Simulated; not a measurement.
# ZrPbO3: symmetry broken, then relaxed

This session takes ZrPbO3 and sets out to break the symmetry and see whether a relaxation comes back.

Computed with an electronic-structure code (DFT r2SCAN, scalar-relativistic, plane waves, PAW, unless a step's input says otherwise).

1 further run of the same task is left out (set aside as unsound or not needed).

**What is known from experiment.**

Brillouin scattering from flux-grown single crystals of the cubic perovskite phase at 550 K gives C11 = 194 GPa, C12 = 61 GPa and C44 = 71 GPa [1]. Inelastic X-ray scattering on separately grown flux crystals puts the in-plane transverse acoustic phonon at q = (1/4, 1/4, 0) at about 2 meV at 550 K; this branch softens on cooling from 780 K and recovers to 4–5 meV below the transition [1]. At the R point, a resonance at 6.6 ± 0.3 meV at 780 K is tentatively assigned to the R25 octahedral tilt; allowing for its coupling to a central peak gives an unperturbed mode energy of 3.5 ± 0.35 meV, unchanged within error at 550 K [1]. For the polar soft mode at Γ, an effective energy of 1.25 meV at 550 K is quoted from earlier infrared work [1]. A static harmonic calculation on the ideal cubic cell makes the polar and tilt modes unstable, whereas anharmonicity stabilises them at these temperatures.

Phonons at 3.1 ± 1 meV (transverse acoustic) and 7.8 ± 1.5 meV (transverse optic), from damped-oscillator fits to X-ray spectra at q = (0.1, 0, 0.1), 546 K and 1.3 GPa [2], belong to a non-cubic high-pressure phase and are not benchmarks for the Pm-3m structure.

Sources

[1] "Lattice dynamics and antiferroelectricity in PbZrO$_3$ tested by X-ray and Brillouin light scattering" (2014, arXiv:1406.0776)
[2] "Critical scattering and incommensurate phase transition in antiferroelectric PbZrO3 under pressure" (2017, doi:10.1038/srep41512)

The runs below aren't set against these values.

### 1 The starting structure

It takes space group Pm-3m (No. 221, cubic). The conventional cell has a = 4.160 Å, b = 4.160 Å, c = 4.160 Å, α = 90.00°, β = 90.00°, γ = 90.00°. Zr (site symmetry m-3m) is surrounded by 6 O at 2.08 Å. Pb (site symmetry m-3m) is surrounded by 12 O at 2.94 Å. Around O (site symmetry 4/mmm) lie 2 Zr at 2.08 Å and 4 Pb at 2.94 Å.

As a file:

```cif
data_structure
_symmetry_space_group_name_H-M 'P 1'
_symmetry_Int_Tables_number 1
_cell_length_a 4.1596
_cell_length_b 4.1596
_cell_length_c 4.1596
_cell_angle_alpha 90.000
_cell_angle_beta 90.000
_cell_angle_gamma 90.000
_cell_volume 71.97
loop_
_atom_site_label
_atom_site_type_symbol
_atom_site_fract_x
_atom_site_fract_y
_atom_site_fract_z
_atom_site_occupancy
Zr1 Zr 0.00000 0.00000 0.00000 1
Pb1 Pb 0.50000 0.50000 0.50000 1
O1 O 0.50000 0.00000 0.00000 1
O2 O 0.00000 0.00000 0.50000 1
O3 O 0.00000 0.50000 0.00000 1
```

It goes back to an entry of the Materials Project, which need not be the stable form.

It is the result of an earlier relaxation at this level (volume 14.39 Å³/atom; gap on the mesh: 2.85 eV).

### 2 Zero of energy

Reference values: F = -17827.1032 eV; pressure 0.00 GPa; largest force 0.000 eV/Å; gap on the mesh 2.85 eV. It was computed beforehand with the settings of the runs below.

### 3 Breaking the symmetry

All atoms moved at random, sigma 0.02 Å a component, cell strained at random, sigma 0.01. Displacements in the unstrained cell, with the mean shift removed:

| atom | ux (Å) | uy (Å) | uz (Å) |
| --- | --- | --- | --- |
| Zr1 | -0.011 | -0.020 | 0.002 |
| Pb2 | -0.001 | -0.007 | 0.038 |
| O3 | -0.003 | 0.023 | 0.002 |
| O4 | -0.005 | 0.015 | -0.020 |
| O5 | 0.020 | -0.011 | -0.021 |

Strain (xx, yy, zz, yz, xz, xy; engineering shear): (0.0108, 0.0020, 0.0040, 0.0112, 0.0155, 0.0275).

### 4 Single point of the disturbed structure

input.yaml reads:

```yaml
crystal:
  lattice:
    - [4.2044809635, 0.0570933081, 0.0321550997]
    - [0.0570933081, 4.1677287301, 0.023277957]
    - [0.0321550997, 0.023277957, 4.1760330576]
  atoms:
    - { symbol: Zr, position: [-0.0026402932, -0.0047514681, 0.0004795069] }
    - { symbol: Pb, position: [0.499776076, 0.4982183497, 0.5091199861] }
    - { symbol: O, position: [0.499215297, 0.0056114273, 0.0004072958] }
    - { symbol: O, position: [-0.0011263045, 0.0036119421, 0.4951332173] }
    - { symbol: O, position: [0.0047752248, 0.497309749, -0.0051400061] }
basis:
  ecutwfc: 500
kpoints:
  mp_grid: { grid: [6, 6, 6] }
hamiltonian:
  xc: r2scan
scf:
  occupations: { method: gaussian, width: 0.05 }
output:
  forces: true
  stress: true
  eigenvalues: true
  write_density: true
  write_potential: true
  elf: true
  volumetric_format: npy
```

The run is started by

```sh
dft run input.yaml --threads 1 --pin off --max-ram 2560MiB --backend cpu --events-out ev --progress --plain --runs-dir out
```

The program printed:

```text
Warning: RAYON_NUM_THREADS=1 ignored (pool sized by the plan → 1); use --threads N
Engine: dft, x86_64-unknown-linux-gnu
Pseudopotentials: kind: paw
Pseudopotential: Zr, paw, valence charge 12, recommended cutoff 500 eV (meta_gga), Zr.paw
Pseudopotential: Pb, paw, valence charge 14, recommended cutoff 500 eV (meta_gga), Pb.paw
Pseudopotential: O, paw, valence charge 6, recommended cutoff 500 eV (meta_gga), O.paw
Functional definition: r2SCAN
  parameter k0 = 0.174
  parameter k1 = 0.065
  parameter a1 = 4.9479
  exchange = r2scan_x(k0 = k0, k1 = k1, a1 = a1)
  correlation = r2scan_c
Crystal: 5 atoms, lattice volume = 73.157 Å³
Basis set: ecut = 500 eV, 1861 PW (Γ), exchange–correlation on 128×128×128 points (64 copies of the dense FFT grid, shifted against one another)
Bands: 27, of which v1, the nominal top of the filled ones, is band 22 counted from 1 (21 counted from 0)
Symmetry: 1 space group operations
Space group: P1 (ITA 1), of the structure as read, at distance tolerance 4.2e-5 Å
k-points: 112 of 216 (time reversal used)
Non-local potential: Zr, projectors of the file, l = 0: 3, l = 1: 2, l = 2: 2, l = 3: 2
Non-local potential: Pb, projectors of the file, l = 0: 2, l = 1: 2, l = 2: 2, l = 3: 2
Non-local potential: O, projectors of the file, l = 0: 2, l = 1: 2, l = 2: 1
PAW form: soft (Blöchl's): semilocal exchange-correlation on the pseudo side does not see the compensation charge
PAW frozen core: Zr, regenerated for the run's functional (the file was generated under x = pbe(κ = 0.804, μ = 0.2195149727645171), c = pbe(β = 0.06672455060314922))
PAW frozen core: Pb, regenerated for the run's functional (the file was generated under x = pbe(κ = 0.804, μ = 0.2195149727645171), c = pbe(β = 0.06672455060314922))
PAW frozen core: O, regenerated for the run's functional (the file was generated under x = pbe(κ = 0.804, μ = 0.2195149727645171), c = pbe(β = 0.06672455060314922))
PAW one-centre angular grid: Zr, 590 points (default); XC on 160 Gauss nodes
PAW one-centre angular grid: Pb, 590 points (default); XC on 160 Gauss nodes
PAW one-centre angular grid: O, 302 points (default); XC on 160 Gauss nodes
Initial density: superposition of atomic densities (neutral atoms: chi_scale 0, normalization atom), corrected by the library's trained network
Initial wavefunctions: pseudopotential atomic-orbital guess
Functional: x = r2scan, c = r2scan; τ floored in thin density (d = 2e-4 eV/Å³)
SCF iter   1: F=—  HF=-17827.024015 eV  |F-HF|=—  |Δ(HF+E_count)|=         —  Δρ=1.19e-2  dr2=1.23e-1  dr2_τ=2.16e-1  ethr=1.77e-3  ⟨swp⟩=6.4  Hψ=13286  notcnv=0
preconditioner: auto → Resta (q_TF=auto, 2.507 Å⁻¹)  ε∞=3.9  [insulator: Δε(μ)=2.935 eV  Ē_g=16.646 eV  σ=0.050 eV  W_gap=1.00  n_scr=18 (ndim 8)  ℏωp=28.1 eV  f_vac=0.000  D(μ)=0.00/eV (n_scr^D=0)  ε∞_Penn≈3.9]
SCF iter   2: F=—  HF=-17827.071886 eV  |F-HF|=—  |Δ(HF+E_count)|=   4.79e-2  Δρ=5.69e-3  dr2=9.92e-3  dr2_τ=4.57e-3  ethr=2.79e-4  ⟨swp⟩=2.3  Hψ=6253  notcnv=0  defer=112
SCF iter   3: F=—  HF=-17827.071254 eV  |F-HF|=—  |Δ(HF+E_count)|=   6.32e-4  Δρ=2.31e-3  dr2=2.73e-3  dr2_τ=2.34e-4  ethr=2.25e-5  ⟨swp⟩=2.8  Hψ=5360  notcnv=0  defer=112
SCF iter   4: F=—  HF=-17827.070949 eV  |F-HF|=—  |Δ(HF+E_count)|=   3.05e-4  Δρ=4.73e-4  dr2=1.02e-4  dr2_τ=1.42e-5  ethr=6.20e-6  ⟨swp⟩=2.6  Hψ=5276  notcnv=0  defer=112
SCF iter   5: F=—  HF=-17827.070978 eV  |F-HF|=—  |Δ(HF+E_count)|=   2.89e-5  Δρ=1.26e-4  dr2=1.13e-5  dr2_τ=1.22e-6  ethr=2.32e-7  ⟨swp⟩=2.3  Hψ=4673  notcnv=0  defer=112
SCF iter   6: F=—  HF=-17827.070979 eV  |F-HF|=—  |Δ(HF+E_count)|=   9.36e-7  Δρ=8.45e-5  dr2=4.31e-6  dr2_τ=6.08e-7  ethr=2.56e-8  ⟨swp⟩=2.0  Hψ=4903  notcnv=0  defer=112
SCF iter   7: F=—  HF=-17827.070978 eV  |F-HF|=—  |Δ(HF+E_count)|=   5.96e-7  Δρ=1.76e-5  dr2=2.40e-7  dr2_τ=1.81e-8  ethr=9.80e-9  ⟨swp⟩=2.0  Hψ=4421  notcnv=0  defer=112
SCF iter   8: F=-17827.070978 eV  HF=-17827.070978 eV  |F-HF|=1.86e-9  |Δ(HF+E_count)|=   1.37e-9  Δρ=2.46e-6  dr2=2.90e-9  dr2_τ=2.62e-10  ethr=2.27e-10  ⟨swp⟩=13.5  Hψ=20697  notcnv=0
SCF 1 converged in 8 iterations: F = -17827.070978 eV  dr2 = 2.90e-9
SCF converged after 8 iterations
Free energy (F): -17827.070978 eV
Harris-Foulkes:  -17827.070978 eV  (|F-HF|=1.86e-9)
Internal energy: -17827.070978 eV  (E = F + TS)
E sigma→0 (E₀):  -17827.070978 eV
Fermi energy:    10.439766 eV
--- Per-component energies (eV) ---
  E_band       = -167.515338
  E_kinetic    = 1147.206993
  E_local      = -2540.011614  (includes V_loc(G=0)·N_el)
  E_nonlocal   = 567.366341
  E_hartree    = 907.940778
  E_xc         = -587.355122
  E_vxc        = -677.051258  (∫ρ·V_xc dr)
  E_paw        = -13878.009673  (= ΣΔE_a)
  E_vpaw       = -524.361815  (= ΣTr[D̂ρ^β])
  E_aug_tail   = 0.003045  (compensation charges beyond the density's cutoff)
  E_vtau       = 43.450508  (kinetic-family band-sum trace: ∫τ·v_τ [+ j·A + Jᵃ·Aᵃ] dr)
  E_ewald      = -3444.916665
  E_core_change = 0.704938  (= ΣΔE_core)
  E_smearing   = -0.000000  (= −TS)
  E_closure    = 0.000000  (closes the sum)
  Σ components = -17827.070978   (vs F -17827.070978, Δ=0.00e0)
--- Forces (eV/Å), atoms counted from 1 ---
  atom   1  Zr     0.05503007     0.08554201    -0.05165789
  atom   2  Pb    -0.05330379    -0.14038283     0.06909373
  atom   3  O      0.03971928    -0.05931894    -0.14770826
  atom   4  O     -0.01483163    -0.04177803     0.26298927
  atom   5  O     -0.02658562     0.15594339    -0.13270349
  max |Σ_I F_I| component: 2.83e-5 eV/Å
--- Stress (GPa, compression-positive) ---
       -3.770123      -1.875641      -1.027872
       -1.875641      -1.919479      -0.732062
       -1.027872      -0.732062      -2.302359
  P = ⅓ Tr σ = -2.6640 GPa (-26.640 kbar)
--- Band table (eV; the first three rows and the last of 112) ---
  k-point 0: bands = ["-39.4846", "-16.9332", "-16.9266", "-16.8995", "-8.6299", "-8.2350", "-8.2095", "-7.3095", "-7.3087", "-7.3028", "-7.2147", "-7.2014", "2.8088", "6.5170", "6.5785", "6.6088", "7.9955", "8.0405", "8.1036", "8.5320", "8.5923", "8.6223", "13.2112", "13.2508", "13.3077", "15.7332", "15.9231"]
  k-point 1: bands = ["-39.4837", "-17.0024", "-16.9316", "-16.9003", "-8.5299", "-8.1871", "-8.0553", "-7.3133", "-7.3090", "-7.3065", "-7.2388", "-7.1874", "2.5875", "6.5441", "6.6261", "6.6959", "7.8307", "7.9035", "8.0041", "8.0539", "8.4813", "8.6016", "13.2603", "13.6959", "13.7694", "14.6075", "15.6367"]
  k-point 2: bands = ["-39.4818", "-17.1504", "-16.9284", "-16.8975", "-8.4220", "-8.1202", "-7.6536", "-7.3240", "-7.3165", "-7.3069", "-7.3053", "-7.0829", "2.2173", "5.7837", "6.5592", "6.7046", "7.5384", "7.6354", "7.8832", "8.4004", "8.4640", "8.6113", "12.7208", "13.3596", "14.4265", "14.4610", "15.6317"]
  k-point 111: bands = ["-39.4738", "-17.2126", "-17.2047", "-17.1690", "-7.6554", "-7.6283", "-7.6214", "-7.2836", "-7.2824", "-6.7505", "-6.7470", "-6.7449", "3.0882", "4.6402", "4.6591", "4.6701", "5.1066", "5.1777", "5.5402", "9.0101", "9.0420", "9.0593", "14.9327", "15.1515", "15.2368", "16.5773", "16.5959"]
```

Wall time 26 s (1 thread of Intel Xeon 6975P-C (Granite Rapids), shared host); peak memory 0.64 GiB.

Density in a lattice plane of the grid's cell (edges 4.20 and 4.18 Å, at 0.004 of the third edge), which holds Zr and O.

Ten even steps from '0' (0.03 e/Å³) to '9' (7.51 e/Å³):
```
455421001357875310012455
554310001134543110001345
332100000011211000000123
111000000000000000000011
000000000000000000000000
110000000000000000000001
221000000000000000000112
543100000000000000000134
875210000000000000001257
986310000000000000001368
875310000000000000001358
653210000000000000001235
221100000000000000000112
110000000000000000000001
000000000000000000000000
111000000000000000000011
332100000012211000001123
554310001234543110001345
455421001358875310012455
345421011369996311013454
```
Columns run along the first of these edges and rows up along the second, over one cell in 24 and 20 even steps from the bottom left corner. Atoms in the plane (fractional): Zr at (1.00, 0.00), O at (0.50, 0.00), O at (1.00, 0.50).

ELF in the same plane.

Values, 12 rows by 12 columns:
```
0.55 0.77 0.66 0.21 0.71 0.79 0.65 0.79 0.70 0.22 0.66 0.76
0.74 0.67 0.31 0.11 0.52 0.77 0.79 0.77 0.53 0.11 0.31 0.66
0.26 0.19 0.10 0.06 0.19 0.46 0.55 0.46 0.20 0.06 0.11 0.19
0.78 0.72 0.51 0.17 0.05 0.08 0.12 0.08 0.05 0.18 0.54 0.73
0.71 0.80 0.76 0.43 0.08 0.03 0.03 0.03 0.08 0.44 0.77 0.80
0.30 0.69 0.79 0.52 0.12 0.02 0.02 0.02 0.12 0.53 0.79 0.68
0.65 0.79 0.77 0.44 0.08 0.03 0.02 0.03 0.09 0.45 0.77 0.79
0.80 0.77 0.58 0.19 0.05 0.07 0.11 0.07 0.05 0.20 0.56 0.75
0.27 0.21 0.12 0.06 0.19 0.46 0.55 0.45 0.18 0.06 0.11 0.21
0.72 0.63 0.27 0.12 0.54 0.77 0.79 0.77 0.51 0.11 0.33 0.66
0.54 0.77 0.64 0.21 0.72 0.79 0.65 0.80 0.69 0.22 0.68 0.75
0.02 0.58 0.73 0.27 0.76 0.69 0.23 0.70 0.74 0.28 0.75 0.53
```
Columns run along the first of these edges and rows up along the second, over one cell in 12 and 12 even steps from the bottom left corner. Atoms in the plane (fractional): Zr at (1.00, 0.00), O at (0.50, 0.00), O at (1.00, 0.50).

Both are smooth fields of the valence electrons: close to the nuclei they are not physical.

Maxima of ELF outside the ion cores: 0.84 in the shell around O, 0.6 Å from O.

[end of part 1 of 2]
